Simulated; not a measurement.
**Nudged elastic band run: Ca$_{4}$SiH$_{4}$F$_{8}$**

Input file:

```yaml
crystal:
  lattice:
    - [5.4066, 0.0, 0.0]
    - [0.0, 5.4066, 0.0]
    - [0.0, 0.0, 16.05495]
  atoms:
    - { symbol: Ca, position: [0.0, 0.0, 0.0622861] }
    - { symbol: F, position: [0.29677715, 0.78296941, 0.15815937] }
    - { symbol: F, position: [0.20046244, 0.311149, 0.29553122] }
    - { symbol: Ca, position: [0.00189093, 0.55040683, 0.20835518] }
    - { symbol: F, position: [0.21168762, 0.27842517, 0.12758874] }
    - { symbol: F, position: [0.27532631, 0.77215902, -0.00506395] }
    - { symbol: Ca, position: [0.45800076, 0.08739652, 0.22461565] }
    - { symbol: F, position: [0.8734846, 0.62072386, 0.07497774] }
    - { symbol: F, position: [0.64366348, 0.14126807, 0.03779542] }
    - { symbol: Ca, position: [0.5, 0.5, 0.0622861] }
    - { symbol: F, position: [0.62846864, 0.42917695, 0.19805104] }
    - { symbol: F, position: [0.83865233, 0.94022908, 0.2060968] }
    - { symbol: Si, position: [0.80272678, 0.85593491, 0.39121338] }
    - { symbol: H, position: [0.55690875, 0.96097676, 0.36541699] }
    - { symbol: H, position: [0.8291928, 0.60811789, 0.35065889] }
    - { symbol: H, position: [1.00546316, 1.02987533, 0.36752027] }
    - { symbol: H, position: [0.78555276, 0.81512678, 0.48290612] }
basis:
  ecutwfc: 420.0
kpoints:
  mp_grid: { grid: [2, 2, 1] }
hamiltonian:
  xc: lda
  pseudopotentials: { kind: paw, paw: { folder: soft_1 } }
scf:
  occupations: { method: gaussian, width: 0.05 }
  lower_state_search: "off"
neb:
  images: 5
  f_tol: 0.05
  initial_path: idpp
  max_iterations: 30
  spring: 10.0
  constraints: [{ sites: [0, 9] }]
  final_atoms:
    - { symbol: Ca, position: [0.0, 0.0, 0.06228609] }
    - { symbol: F, position: [0.25368928, 0.7972874, 0.31280195] }
    - { symbol: F, position: [0.29588999, 0.27938878, 0.2898456] }
    - { symbol: Ca, position: [0.0105718, 0.48540266, 0.23009372] }
    - { symbol: F, position: [0.24481151, 0.25135962, 0.13198385] }
    - { symbol: F, position: [0.24890687, 0.74381674, 0.1470207] }
    - { symbol: Ca, position: [0.49903447, 0.01524404, 0.21601225] }
    - { symbol: F, position: [0.75662495, 0.74941903, 0.1447587] }
    - { symbol: F, position: [0.75500299, 0.26084942, 0.14175548] }
    - { symbol: Ca, position: [0.5, 0.5, 0.06228609] }
    - { symbol: F, position: [0.79928883, 0.17428026, 0.3028923] }
    - { symbol: F, position: [0.74942138, 0.7531679, 0.31259575] }
    - { symbol: Si, position: [0.80383317, 0.95327512, 0.39195438] }
    - { symbol: H, position: [1.18609787, 0.93325502, 0.35013275] }
    - { symbol: H, position: [0.83526814, 0.74168263, 0.45206526] }
    - { symbol: H, position: [1.06565644, 1.06125941, 0.40246712] }
    - { symbol: H, position: [0.58906397, 1.09456403, 0.42530566] }
  order_check: true
```

Run as:

```bash
$ dft run input.yaml --threads 1 --pin off --max-ram 3072MiB --backend cpu --events-out ev --progress --plain --runs-dir out
```

Output, in part (warnings, iteration lines):

```
NEB end point (image 0): max|allowed force component| = 2.409e-2 eV/Å (the criterion of neb.relax_end_points is 1.000e-2)
NEB end point (image 6): max|allowed force component| = 2.425e-2 eV/Å (the criterion of neb.relax_end_points is 1.000e-2)
NEB iter   1: max|band force component| = 2.514e0 eV/Å  barrier→ = 7.9338 eV  barrier← = 3.5490 eV  Δτ_max = 0.2000 Å  (127 SCF iters)
NEB iter   2: max|band force component| = 2.095e0 eV/Å  barrier→ = 6.4731 eV  barrier← = 2.0882 eV  Δτ_max = 0.2000 Å  (91 SCF iters)
NEB iter   3: max|band force component| = 9.600e-1 eV/Å  barrier→ = 5.5346 eV  barrier← = 1.1498 eV  Δτ_max = 0.2000 Å  (76 SCF iters)
NEB iter   4: max|band force component| = 1.062e0 eV/Å  barrier→ = 5.4140 eV  barrier← = 1.0291 eV  Δτ_max = 0.1041 Å  (54 SCF iters)
NEB iter   5: max|band force component| = 6.782e-1 eV/Å  barrier→ = 5.3142 eV  barrier← = 0.9294 eV  Δτ_max = 0.2000 Å  (53 SCF iters)
NEB iter   6: max|band force component| = 5.844e-1 eV/Å  barrier→ = 5.2594 eV  barrier← = 0.8746 eV  Δτ_max = 0.2000 Å  (56 SCF iters)
NEB iter   7: max|band force component| = 7.654e-1 eV/Å  barrier→ = 5.1248 eV  barrier← = 0.7399 eV  Δτ_max = 0.1079 Å  (90 SCF iters)
NEB iter   8: max|band force component| = 7.098e-1 eV/Å  barrier→ = 5.0005 eV  barrier← = 0.6157 eV  Δτ_max = 0.1092 Å  (49 SCF iters)
[... lines left out ...]
NEB iter  27: max|band force component| = 4.239e-1 eV/Å  barrier→ = 4.4152 eV  barrier← = 0.0304 eV  CI = image 5  Δτ_max = 0.2000 Å  (39 SCF iters)
NEB iter  28: max|band force component| = 4.825e-1 eV/Å  barrier→ = 4.4222 eV  barrier← = 0.0373 eV  CI = image 5  Δτ_max = 0.2000 Å  (42 SCF iters)
NEB iter  30: max|band force component| = 4.349e-1 eV/Å  barrier→ = 4.4767 eV  barrier← = 0.0919 eV  CI = image 5  Δτ_max = 0.1003 Å  (43 SCF iters)
Error: NEB band did not converge after 30 iterations: max|band force component| = 4.35e-1 eV/Å (threshold 5.0e-2); raise `neb.max_iterations` in a new run, which can start from the last band evaluated (`neb.initial_path`, with `crystal.atoms` and `neb.final_atoms` set to its first and last images), …
```

The run ended unconverged. The band didn't meet its force threshold, so its energies are provisional: the largest band force was still 0.43 eV/Å, and over the last iterations the top moved between 4.42 and 4.48 eV. Neighbouring images lie up to 4.4 Å apart, so the band is torn or far too coarse. Limits of this set-up: coarse k mesh, thin slab, slab without dipole correction, no dispersion correction for a molecule that may bind weakly, PAW files made for another functional.

Final band (atoms are numbered from 1 in the order of the input):

```tsv
image	path coordinate (Å)	energy (eV)	Ca1–F2 (Å)	Ca1–F12 (Å)	F2–Ca10 (Å)
0	0.00	0.00	2.51	2.49	2.43
1	4.45	0.12	2.53	2.37	2.47
2	8.90	0.66	3.77	2.38	2.80
3	13.35	0.23	2.19	3.23	3.25
4	17.79	0.90	2.28	3.27	3.29
5	22.24	4.48	4.13	4.52	4.55
6	23.32	4.38	4.39	4.45	4.53
```

Time of the run: 16 min on 1 thread of Arm Neoverse V2 (shared host), peak memory 0.79 GiB.
